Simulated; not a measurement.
**BrH3HfO3: one molecule under many settings**

How do the results and run time of BrH3HfO3 respond when the settings are drawn wide?

Computed with an electronic-structure code, Gaussian basis. Level: the settings change from run to run.

### 1 The relaxed structure

The structure was relaxed beforehand with PBE0-D4 in a triple-zeta def2 set. Hf takes a core potential in def2 sets; no spin-orbit term is included.

SMILES `[OH][Hf]([OH])([OH])[Br]`, 8 atoms, charge 0, spin multiplicity 1.

Atoms are counted from 1 here; the program's logs count them from 0.

Bond lengths: O1–Hf2 1.914 Å, O1–H6 0.952 Å, Hf2–O3 1.914 Å, Hf2–O4 1.914 Å, Hf2–Br5 2.539 Å, O3–H7 0.952 Å, O4–H8 0.952 Å. Angles: Hf2–O1–H6 159.9°, O1–Hf2–O3 109.9°, O1–Hf2–O4 109.9°, O1–Hf2–Br5 109.1°, O3–Hf2–O4 109.9°, O3–Hf2–Br5 109.1°, O4–Hf2–Br5 109.1°, Hf2–O3–H7 159.9°, Hf2–O4–H8 159.9°.

### 2 r2SCAN/def2-mTZVPP

Options: rVV10 dispersion.

File in.yaml:

```yaml
crystal:
  periodic: [false, false, false]
  atoms:
    - {symbol: O, position_ang: [1.142063, 0.189984, 1.426281]}
    - {symbol: Hf, position_ang: [0.200251, 0.013169, -0.230532]}
    - {symbol: O, position_ang: [-0.707602, -1.670873, -0.286495]}
    - {symbol: O, position_ang: [-1.062293, 1.439537, -0.416847]}
    - {symbol: Br, position_ang: [1.863599, 0.122453, -2.145766]}
    - {symbol: H, position_ang: [1.506974, -0.037240, 2.275193]}
    - {symbol: H, position_ang: [-1.411006, -2.303579, -0.388205]}
    - {symbol: H, position_ang: [-1.531975, 2.246550, -0.233618]}
basis:
  gaussian: {orbitals: def2-mTZVPP}
hamiltonian: {xc: {name: r2SCAN}, dispersion: rvv10}
output: {forces: true}
```

Launch:

```console
$ dft run in.yaml --threads 4 --pin off --events-out ev --progress --plain --max-ram 10444MiB
```

Output:

```text
Functional definition: r2SCAN+rVV10
  name "r2SCAN+rVV10"
  cite "Furness, Kaplan, Ning, Perdew & Sun, J. Phys. Chem. Lett. 11, 8208 (2020) doi:10.1021/acs.jpclett.0c02405"
  cite "Furness, Kaplan, Ning, Perdew & Sun, J. Phys. Chem. Lett. 11, 9248 (2020) doi:10.1021/acs.jpclett.0c03077"
  cite "Vydrov & Van Voorhis, J. Chem. Phys. 133, 244103 (2010) doi:10.1063/1.3521275"
  cite "Sabatini, Gorni & de Gironcoli, Phys. Rev. B 87, 041108(R) (2013) doi:10.1103/PhysRevB.87.041108"
  cite "Ning et al., Phys. Rev. B 106, 075422 (2022) doi:10.1103/PhysRevB.106.075422"
  parent "r2scan"
  parameter k0 = 0.174
  parameter k1 = 0.065
  parameter a1 = 4.9479
  exchange = r2scan_x(k0 = k0, k1 = k1, a1 = a1)
  correlation = r2scan_c + rvv10(11.95, 0.0093)
1321 factors; their error is unknown
mean field evaluation 1: about -77529.9090 eV, gradient 1.0e2 eV
mean field evaluation 2: about -77411.6454 eV, gradient 2.6e2 eV
mean field evaluation 4: about -77546.5640 eV, gradient 1.5e1 eV
mean field evaluation 8: about -77547.1877 eV, gradient 3.1e-2 eV
mean field evaluation 16: about -77547.1614 eV, gradient 9.6e-5 eV
mean field -77547.16135175 eV, -2849.8056163231 hartree, gradient 1.3e-5 eV, S^2 0.000000; 0 other end points of the search recorded, 0 dependent functions left out
the calculation of the forces begins
reference -77547.16136211 eV, -2849.8056167038 hartree; 37, 37 occupied and 122, 122 virtual orbitals, 1321 factors
Total energy: -77547.16136211 eV, -2849.8056167038 hartree
Atom 0 at     1.142063     0.189984     1.426281 Å, force     0.107205     0.163928     0.108252 eV/Å
Atom 1 at     0.200251     0.013169    -0.230532 Å, force     0.116215     0.007197    -0.133303 eV/Å
Atom 2 at    -0.707602    -1.670873    -0.286495 Å, force     0.053576    -0.213608     0.039516 eV/Å
Atom 3 at    -1.062293     1.439537    -0.416847 Å, force    -0.168876     0.049622    -0.138430 eV/Å
Atom 4 at     1.863599     0.122453    -2.145766 Å, force     0.088057     0.005869    -0.101728 eV/Å
Atom 5 at     1.506974    -0.037240     2.275193 Å, force     0.042187    -0.104946     0.162844 eV/Å
Atom 6 at    -1.411006    -2.303579    -0.388205 Å, force    -0.181773    -0.074008    -0.029687 eV/Å
Atom 7 at    -1.531975     2.246550    -0.233618 Å, force    -0.056592     0.165947     0.092534 eV/Å
Dipole moment:    -0.541612    -0.035471     0.623599 e Å
```

Run time: 5.5 s. Hardware: 4 threads of Arm Neoverse V2, shared host.

Largest force 0.224 eV/Å, dipole 3.97 D.

### 3 HSE06/def2-TZVP

This run has charge -1, multiplicity 2, D3(BJ) with three-body dispersion, high accuracy.

in.yaml: that of step 2 with these lines changed.

```diff
@@ -12,4 +12,7 @@
 basis:
-  gaussian: {orbitals: def2-mTZVPP}
-hamiltonian: {xc: {name: r2SCAN}, dispersion: rvv10}
+  gaussian: {orbitals: def2-TZVP}
+total_charge: -1
+magnetization: {spin_polarized: true, initial_magnetization: 1}
+hamiltonian: {xc: {name: HSE06}, dispersion: d3bjatm}
+accuracy: high
 output: {forces: true}
```

Same command.

Output:

```text
Functional definition: HSE06
  name "HSE06"
  cite "Heyd, Scuseria & Ernzerhof, J. Chem. Phys. 118, 8207 (2003) doi:10.1063/1.1564060"
  cite "Krukau, Vydrov, Izmaylov & Scuseria, J. Chem. Phys. 125, 224106 (2006) doi:10.1063/1.2404663"
  cite "Heyd & Scuseria, J. Chem. Phys. 120, 7274 (2004) doi:10.1063/1.1668634"
  cite "Ernzerhof & Perdew, J. Chem. Phys. 109, 3313 (1998) doi:10.1063/1.476928"
  cite "Perdew, Burke & Ernzerhof, Phys. Rev. Lett. 77, 3865 (1996) doi:10.1103/PhysRevLett.77.3865"
  parent pbe
  parameter a = 0.25
  parameter omega = 0.11/bohr
  # The whole range is PBE's own exchange, as in plane waves. The composition of these papers is wPBEh.
  exchange = pbe_x - a*pbe_x_sr(omega) + a*exact_x_sr(omega)
  correlation = pbe_c
3325 factors; integrals over basis functions are off by at most 1.2e-6 eV
122 factors; integrals over basis functions are off by at most 3.6e-8 eV
mean field evaluation 1: about -77529.6320 eV, gradient 4.8e1 eV
mean field evaluation 2: about -77490.8492 eV, gradient 1.1e2 eV
mean field evaluation 4: about -77537.2529 eV, gradient 4.3e0 eV
mean field evaluation 8: about -77537.4196 eV, gradient 1.2e-1 eV
mean field evaluation 16: about -77537.4197 eV, gradient 2.1e-4 eV
mean field evaluation 32: about -77535.6064 eV, gradient 9.4e0 eV
mean field -77537.41967263 eV, -2849.4476162184 hartree, gradient 8.3e-8 eV, S^2 0.750766; 5 other end points of the search recorded, 0 dependent functions left out
the calculation of the forces begins
reference -77537.41967788 eV, -2849.4476164115 hartree; 38, 37 occupied and 161, 162 virtual orbitals, 3325 factors
Total energy: -77537.55115228 eV, -2849.4524480064 hartree
Atom 0 at     1.142063     0.189984     1.426281 Å, force     0.158968     0.218909    -0.134302 eV/Å
Atom 1 at     0.200251     0.013169    -0.230532 Å, force    -0.566042    -0.037262     0.651961 eV/Å
Atom 2 at    -0.707602    -1.670873    -0.286495 Å, force     0.269941    -0.123220    -0.057708 eV/Å
Atom 3 at    -1.062293     1.439537    -0.416847 Å, force    -0.006494    -0.067794    -0.294254 eV/Å
Atom 4 at     1.863599     0.122453    -2.145766 Å, force     0.485736     0.031903    -0.559266 eV/Å
Atom 5 at     1.506974    -0.037240     2.275193 Å, force     0.047266    -0.148775     0.263109 eV/Å
Atom 6 at    -1.411006    -2.303579    -0.388205 Å, force    -0.282217    -0.117073    -0.020951 eV/Å
Atom 7 at    -1.531975     2.246550    -0.233618 Å, force    -0.107159     0.243311     0.151410 eV/Å
Dipole moment:    -0.041607    -0.002708     0.047923 e Å
```

Run time: 26 s. Hardware: 4 threads of Arm Neoverse V2, shared host; peak memory 1.5 GiB.

Largest force 0.864 eV/Å, ⟨S²⟩ 0.751.

### 4 r2SCANh/def2-SVPD

Options: D3(BJ) with three-body dispersion.

in.yaml: that of step 3 with these lines changed.

```diff
@@ -12,7 +12,4 @@
 basis:
-  gaussian: {orbitals: def2-TZVP}
-total_charge: -1
-magnetization: {spin_polarized: true, initial_magnetization: 1}
-hamiltonian: {xc: {name: HSE06}, dispersion: d3bjatm}
-accuracy: high
+  gaussian: {orbitals: def2-SVPD}
+hamiltonian: {xc: {name: r2SCANh}, dispersion: d3bjatm}
 output: {forces: true}
```

The command is unchanged.

Output:

```text
Functional definition: r2SCANh
  name "r2SCANh"
  cite "Bursch, Neugebauer, Ehlert & Grimme, J. Chem. Phys. 156, 134105 (2022) doi:10.1063/5.0086040"
  cite "Furness, Kaplan, Ning, Perdew & Sun, J. Phys. Chem. Lett. 11, 8208 (2020) doi:10.1021/acs.jpclett.0c02405"
  cite "Furness, Kaplan, Ning, Perdew & Sun, J. Phys. Chem. Lett. 11, 9248 (2020) doi:10.1021/acs.jpclett.0c03077"
  parent r2scan
  parameter a = 0.1
  parameter k0 = 0.174
  parameter k1 = 0.065
  parameter a1 = 4.9479
  exchange = (1 - a)*r2scan_x(k0 = k0, k1 = k1, a1 = a1) + a*exact_x
  correlation = r2scan_c
1514 factors; their error is unknown
mean field evaluation 1: about -77518.0088 eV, gradient 9.7e1 eV
mean field evaluation 2: about -77433.8942 eV, gradient 2.2e2 eV
mean field evaluation 4: about -77534.2606 eV, gradient 1.0e1 eV
mean field evaluation 8: about -77534.5570 eV, gradient 1.2e-1 eV
mean field evaluation 16: about -77534.6017 eV, gradient 1.9e-4 eV
mean field -77534.60166242 eV, -2849.3440562533 hartree, gradient 3.0e-5 eV, S^2 0.000000; 0 other end points of the search recorded, 0 dependent functions left out
the calculation of the forces begins
reference -77534.60168033 eV, -2849.3440569115 hartree; 37, 37 occupied and 132, 132 virtual orbitals, 1514 factors
Total energy: -77534.65144474 eV, -2849.3458857199 hartree
Atom 0 at     1.142063     0.189984     1.426281 Å, force     0.118601    -0.000645     0.251147 eV/Å
Atom 1 at     0.200251     0.013169    -0.230532 Å, force     0.238658     0.015279    -0.273973 eV/Å
Atom 2 at    -0.707602    -1.670873    -0.286495 Å, force    -0.160136    -0.226590    -0.004061 eV/Å
Atom 3 at    -1.062293     1.439537    -0.416847 Å, force    -0.178129     0.213324     0.005488 eV/Å
Atom 4 at     1.863599     0.122453    -2.145766 Å, force     0.061159     0.004100    -0.070687 eV/Å
Atom 5 at     1.506974    -0.037240     2.275193 Å, force     0.062538     0.014893     0.109138 eV/Å
Atom 6 at    -1.411006    -2.303579    -0.388205 Å, force    -0.057632    -0.113025    -0.002440 eV/Å
Atom 7 at    -1.531975     2.246550    -0.233618 Å, force    -0.085058     0.092665    -0.014612 eV/Å
Dipole moment:    -0.525279    -0.034395     0.604789 e Å
```

Run time: 6 s. Hardware: 4 threads of Arm Neoverse V2, shared host; peak memory 0.55 GiB.

Largest force 0.364 eV/Å, dipole 3.85 D.

### 5 B3LYP5/def2-TZVPP

Options: the search for lower states set to full.

in.yaml: that of step 4 with these lines changed.

```diff
@@ -12,4 +12,5 @@
 basis:
-  gaussian: {orbitals: def2-SVPD}
-hamiltonian: {xc: {name: r2SCANh}, dispersion: d3bjatm}
+  gaussian: {orbitals: def2-TZVPP}
+hamiltonian: {xc: {name: B3LYP5}}
+scf: {lower_state_search: full}
 output: {forces: true}
```

Same command.

Output:

```text
Functional definition: B3LYP5
  name "B3LYP5"
  cite "Stephens, Devlin, Chabalowski & Frisch, J. Phys. Chem. 98, 11623 (1994) doi:10.1021/j100096a001"
  cite "Becke, Phys. Rev. A 38, 3098 (1988) doi:10.1103/PhysRevA.38.3098"
  cite "Lee, Yang & Parr, Phys. Rev. B 37, 785 (1988) doi:10.1103/PhysRevB.37.785"
  cite "Vosko, Wilk & Nusair, Can. J. Phys. 58, 1200 (1980) doi:10.1139/p80-159"
  parameter a0 = 0.2
  parameter ax = 0.72
  parameter ac = 0.81
  exchange = (1 - a0 - ax)*slater_x + ax*b88_x + a0*exact_x
  correlation = (1 - ac)*vwn5_c + ac*lyp_c
1416 factors; their error is unknown
mean field evaluation 1: about -77529.0767 eV, gradient 1.1e2 eV
mean field evaluation 2: about -77442.3195 eV, gradient 2.4e2 eV
mean field evaluation 4: about -77546.8578 eV, gradient 1.1e1 eV
mean field evaluation 8: about -77547.1903 eV, gradient 1.5e-1 eV
mean field evaluation 16: about -77547.5559 eV, gradient 3.9e-4 eV
mean field evaluation 32: about -77492.7394 eV, gradient 6.4e1 eV
mean field evaluation 64: about -77547.5559 eV, gradient 3.4e-4 eV
mean field -77547.55592703 eV, -2849.8201166970 hartree, gradient 3.0e-5 eV, S^2 0.000000; 3 other end points of the search recorded, 0 dependent functions left out
the calculation of the forces begins
reference -77547.55620044 eV, -2849.8201267445 hartree; 37, 37 occupied and 202, 202 virtual orbitals, 1416 factors
Total energy: -77547.55620044 eV, -2849.8201267445 hartree
Atom 0 at     1.142063     0.189984     1.426281 Å, force     0.136113     0.042917     0.233135 eV/Å
Atom 1 at     0.200251     0.013169    -0.230532 Å, force     0.056602     0.003379    -0.064375 eV/Å
Atom 2 at    -0.707602    -1.670873    -0.286495 Å, force    -0.114752    -0.247914    -0.001344 eV/Å
Atom 3 at    -1.062293     1.439537    -0.416847 Å, force    -0.188408     0.194450    -0.039956 eV/Å
Atom 4 at     1.863599     0.122453    -2.145766 Å, force     0.182125     0.012038    -0.209817 eV/Å
Atom 5 at     1.506974    -0.037240     2.275193 Å, force     0.032895    -0.013738     0.076063 eV/Å
Atom 6 at    -1.411006    -2.303579    -0.388205 Å, force    -0.058491    -0.060274    -0.005885 eV/Å
Atom 7 at    -1.531975     2.246550    -0.233618 Å, force    -0.046083     0.069142     0.012178 eV/Å
Dipole moment:    -0.522700    -0.034226     0.601831 e Å
```

It took 11 s on 4 threads of Arm Neoverse V2, shared host; peak memory 0.88 GiB.

Largest force 0.278 eV/Å, dipole 3.83 D.

(Part 1 of 2 ends here.)
